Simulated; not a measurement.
# Sr: response to strain

Sr is deformed so: equal xy, yz and zx engineering shear strains of +2 %. What stress and forces result, by LAPW, PAW and all-electron datasets made for the crystal?

Program: an electronic-structure code. Level of theory: DFT LDA, scalar-relativistic. These are calculated values, not measurements.

### 1 Starting point

The structure is cubic, space group Fm-3m (No. 225). The conventional cell has a = 6.085 Å, b = 6.085 Å, c = 6.085 Å, α = 90.00°, β = 90.00°, γ = 90.00°. Sr (site symmetry m-3m) has 12 Sr at 4.30 Å as nearest neighbours.

Coordinates:

```xyz
1
Lattice="0.0000 3.0423 3.0423 3.0424 0.0000 3.0423 3.0424 3.0423 0.0000" Properties=species:S:1:pos:R:3 pbc="T T T"
Sr    0.0000    0.0000    0.0000
```

### 2 After the deformation

Space group Fm-3m before, R-3m after.

### 3 LAPW, all electrons

File input.yaml:

```yaml
crystal:
  lattice:
    - [0.060847, 3.0727735, 3.0727735]
    - [3.0727735, 0.060847, 3.0727735]
    - [3.0727735, 3.0727735, 0.060847]
  atoms:
    - { symbol: Sr, position: [0.0, 0.0, 0.0] }
kpoints:
  mp_grid: { grid: [10, 10, 10] }
  band_path:
    path:
      - [0.0, 0.0, 0.0]
      - [0.5, 0.5, 0.5]
      - [0.2451701269, 0.5, 0.7548298731]
      - [-0.2451701269, 0.2451701269, 0.5]
      - [0.0, 0.0, 0.5]
      - [0.0, 0.0, 0.0]
      - [-0.3725850634, 0.0, 0.3725850634]
      - [0.0, 0.3725850634, 0.6274149366]
      - [0.0, 0.5, 0.5]
    npoints: 5
scf:
  occupations: { method: fermi_dirac, width: 0.08 }
hamiltonian:
  xc: lda
  pseudopotentials: { kind: all_electron, lapw: { basis_error: 0.0005 } }
output:
  forces: true
  stress: true
  eigenvalues: true
```

Run with:

```bash
> dft run input.yaml --threads 1 --pin off --max-ram 3072MiB --backend cpu --events-out ev --progress --plain --runs-dir out
```

The log of the run (excerpt; [...] marks lines left out):

```text
LAPW: plane waves up to 4.546 Å⁻¹, error target 5.0e-4 eV per atom; small_component_spin mean_spin; Sr in spheres of 2.130 Å, 20 of its electrons in bands, Dirac shells []
[...]
Pseudopotentials: kind: all_electron
Pseudopotential: Sr, LAPW, valence charge 20, Koelling and Harmon's equation, gaussian nucleus
Functional definition: SPW92
[...]
Crystal: 1 atoms, lattice volume = 56.303 Å³
Basis set: ecut = 78.7412991093981 eV, 89 PW (Γ), exchange–correlation at level 2
Bands: 14, of which v1, the nominal top of the filled ones, is band 10 counted from 1 (9 counted from 0)
Symmetry: 12 space group operations
Space group: R-3m (ITA 166), of the structure as read, at distance tolerance 3.8e-5 Å
k-points: 116 of 1000
[...]
SCF iter   1: F=—  HF=-86419.293002 eV  |F-HF|=—  |Δ(HF+E_count)|=         —  Δρ=2.79e-3  dr2=9.53e-3  ethr=4.77e-5  ⟨swp⟩=3.6  Hψ=10755  notcnv=0
[...]
SCF iter   7: F=-86419.296395 eV  HF=-86419.296395 eV  |F-HF|=6.88e-9  |Δ(HF+E_count)|=   2.29e-7  Δρ=8.66e-6  dr2=8.01e-8  ethr=8.83e-9  ⟨swp⟩=2.0  Hψ=5083  notcnv=0
[...]
NSCF: frozen V_eff on 41 k-points
SCF converged after 7 iterations
Free energy (F): -86419.296395 eV
[...]
E sigma→0 (E₀):  -86419.282642 eV
Entropy (-TS):   -0.027506 eV (-27.506 meV/atom)
Fermi energy:    5.578557 eV
[...]
--- Forces (eV/Å), atoms counted from 1 ---
  atom   1  Sr    -0.00000000    -0.00000000     0.00000000
[...]
--- Stress (GPa, compression-positive) ---
       -1.541918      -0.178114      -0.178114
       -0.178114      -1.541918      -0.178114
       -0.178114      -0.178114      -1.541918
  P = ⅓ Tr σ = -1.5419 GPa (-15.419 kbar)
--- Band table (eV; the first three rows and the last of 116) ---
  k-point 0: bands = ["-118.2102", "-118.2102", "-118.2081", "-118.2077", "-118.2077", "-30.9966", "-12.9120", "-12.9076", "-12.9076", "1.9465", "7.6503", "7.8796", "7.8796", "9.2313"]
[...]
```

Run time: 7 s. Hardware: 1 thread of Intel Xeon Platinum 8488C (Sapphire Rapids), shared host; peak memory 0.29 GiB.

Read from it: pressure -1.54 GPa; no gap.

### 4 PAW on the default files

File input.yaml:

```yaml
crystal:
  lattice:
    - [0.060847, 3.0727735, 3.0727735]
    - [3.0727735, 0.060847, 3.0727735]
    - [3.0727735, 3.0727735, 0.060847]
  atoms:
    - { symbol: Sr, position: [0.0, 0.0, 0.0] }
kpoints:
  mp_grid: { grid: [10, 10, 10] }
scf:
  occupations: { method: fermi_dirac, width: 0.08 }
hamiltonian:
  xc: lda
  pseudopotentials: { kind: paw }
output:
  forces: true
  stress: true
  eigenvalues: true
  efg: { contact_densities: true }
```

Run with:

```bash
> dft run input.yaml --threads 1 --pin off --max-ram 3072MiB --backend cpu --events-out ev --progress --plain --runs-dir out
```

The log of the run (excerpt; [...] marks lines left out):

```text
Sr: output.efg is read without spin–orbit coupling, which moves field gradients at and beside such atoms by some per cent and up to a factor of two; PAW files take it under magnetization.noncollinear and magnetization.spin_orbit
[...]
Pseudopotentials: kind: paw
Pseudopotential: Sr, paw, valence charge 10, recommended cutoff 420 eV (normal)
[... 1 set-up line as earlier in the session ...]
[...]
Crystal: 1 atoms, lattice volume = 56.303 Å³
Basis set: ecut = 420 eV, 1103 PW (Γ)
Bands: 9, of which v1, the nominal top of the filled ones, is band 5 counted from 1 (4 counted from 0)
[... 2 set-up lines as earlier in the session ...]
k-points: 116 of 1000
[...]
SCF iter   1: F=—  HF=-3444.285495 eV  |F-HF|=—  |Δ(HF+E_count)|=         —  Δρ=3.25e-3  dr2=1.95e-3  ethr=1.77e-3  ⟨swp⟩=6.4  Hψ=9173  notcnv=0
[...]
SCF converged after 6 iterations
Free energy (F): -3444.285821 eV
[...]
E sigma→0 (E₀):  -3444.272066 eV
Entropy (-TS):   -0.027508 eV (-27.508 meV/atom)
Fermi energy:    4.702884 eV
[...]
--- Forces (eV/Å), atoms counted from 1 ---
  atom   1  Sr     0.00000000    -0.00000000     0.00000000
[...]
--- Stress (GPa, compression-positive) ---
       -1.541821      -0.178140      -0.178140
       -0.178140      -1.541821      -0.178140
       -0.178140      -0.178140      -1.541821
  P = ⅓ Tr σ = -1.5418 GPa (-15.418 kbar)
--- PAW observables at the nuclei: V_zz in 10²¹ V/m², potentials from the cell's mean, atoms counted from 1 ---
  atom   1  Sr V_zz =    -0.596865   η = 0.0000   by run symmetry: allowed
            electrostatic potential = -5503.668567 V   contact ρ = 399289.572390 e/Å³
--- Band table (eV; the first three rows and the last of 116) ---
  k-point 0: bands = ["-31.8757", "-13.7893", "-13.7849", "-13.7849", "1.0706", "6.7751", "7.0043", "7.0043", "8.3559"]
[...]
```

Wall time 2.7 s (1 thread of Intel Xeon Platinum 8488C (Sapphire Rapids), shared host); peak memory 0.4 GiB.

This run gives: pressure -1.54 GPa; no gap; Vzz Sr -0.60 (η = 0.00) (10²¹ V/m²).

### 5 All-electron PAW on datasets made for the crystal

Edit input.yaml of step 4 so:

```diff
@@ -13,3 +13,3 @@
   xc: lda
-  pseudopotentials: { kind: paw }
+  pseudopotentials: { kind: all_electron, datasets: crystal }
 output:
```

Run with:

```bash
> dft run input.yaml --threads 1 --pin off --max-ram 3072MiB --backend cpu --events-out ev --progress --plain --runs-dir out
```

The log of the run (excerpt; [...] marks lines left out):

```text
[...]
Sr: output.efg is read without spin–orbit coupling, which moves field gradients at and beside such atoms by some per cent and up to a factor of two; PAW files take it under magnetization.noncollinear and magnetization.spin_orbit
[...]
[... 1 set-up line as earlier in the session ...]
Pseudopotential: Sr, paw, valence charge 10, recommended cutoff 200 eV (normal), Koelling and Harmon's equation, gaussian nucleus
[... 1 set-up line as earlier in the session ...]
[...]
Crystal: 1 atoms, lattice volume = 56.303 Å³
Basis set: ecut = 200 eV, 339 PW (Γ)
Bands: 9, of which v1, the nominal top of the filled ones, is band 5 counted from 1 (4 counted from 0)
[... 2 set-up lines as earlier in the session ...]
k-points: 116 of 1000
[...]
In the spheres:  the bands' charges fall short by 2.8e-6 e at most (sound up to 1e-3)
Fermi energy:    5.578496 eV
[...]
  The terms above E_closure are by the made datasets' own strengths, without shells solved beside the bands.
--- Forces (eV/Å), atoms counted from 1 ---
  atom   1  Sr     0.00000000     0.00000000     0.00000000
[...]
--- Stress (GPa, compression-positive) ---
       -1.542123      -0.178150      -0.178150
       -0.178150      -1.542123      -0.178150
       -0.178150      -0.178150      -1.542123
  P = ⅓ Tr σ = -1.5421 GPa (-15.421 kbar)
--- PAW observables at the nuclei: V_zz in 10²¹ V/m², potentials from the cell's mean, atoms counted from 1 ---
  atom   1  Sr V_zz =    -0.598015   η = 0.0000   by run symmetry: allowed
            electrostatic potential = -5499.570656 V   contact ρ = 399351.758920 e/Å³
--- Band table (eV; the first three rows and the last of 116) ---
  k-point 0: bands = ["-30.9970", "-12.9123", "-12.9079", "-12.9079", "1.9465", "7.6502", "7.8794", "7.8794"]
[...]
```

Run time: 5.4 s. Hardware: 1 thread of Intel Xeon Platinum 8488C (Sapphire Rapids), shared host; peak memory 0.38 GiB.

Read from it: pressure -1.54 GPa; no gap; Vzz Sr -0.60 (η = 0.00) (10²¹ V/m²).

### 6 Side by side

Stress (GPa, compression positive):

```
          method     xx     yy     zz     yz     xz     xy
            LAPW  -1.54  -1.54  -1.54  -0.18  -0.18  -0.18
             PAW  -1.54  -1.54  -1.54  -0.18  -0.18  -0.18
crystal datasets  -1.54  -1.54  -1.54  -0.18  -0.18  -0.18
```

| method | pressure (GPa) | Vzz Sr (10²¹ V/m²) | SCF cycles, all passes |
| --- | --- | --- | --- |
| LAPW | -1.54 | – | 7 |
| PAW | -1.54 | -0.60 | 6 |
| crystal datasets | -1.54 | -0.60 | 6 |

### 7 Results

```
                                 quantity                                              value
                                 pressure  LAPW -1.54, PAW -1.54, crystal datasets -1.54 GPa
largest shear or deviatoric stress (LAPW)                                           0.18 GPa
```

The largest part of the stress beyond the pressure is 0.18 GPa in size. No run of the undeformed cell stands beside it, so the pressure holds what the given cell had before the change. PAW: stress within 0.01 GPa of LAPW. Crystal datasets: stress within 0.01 GPa of LAPW.
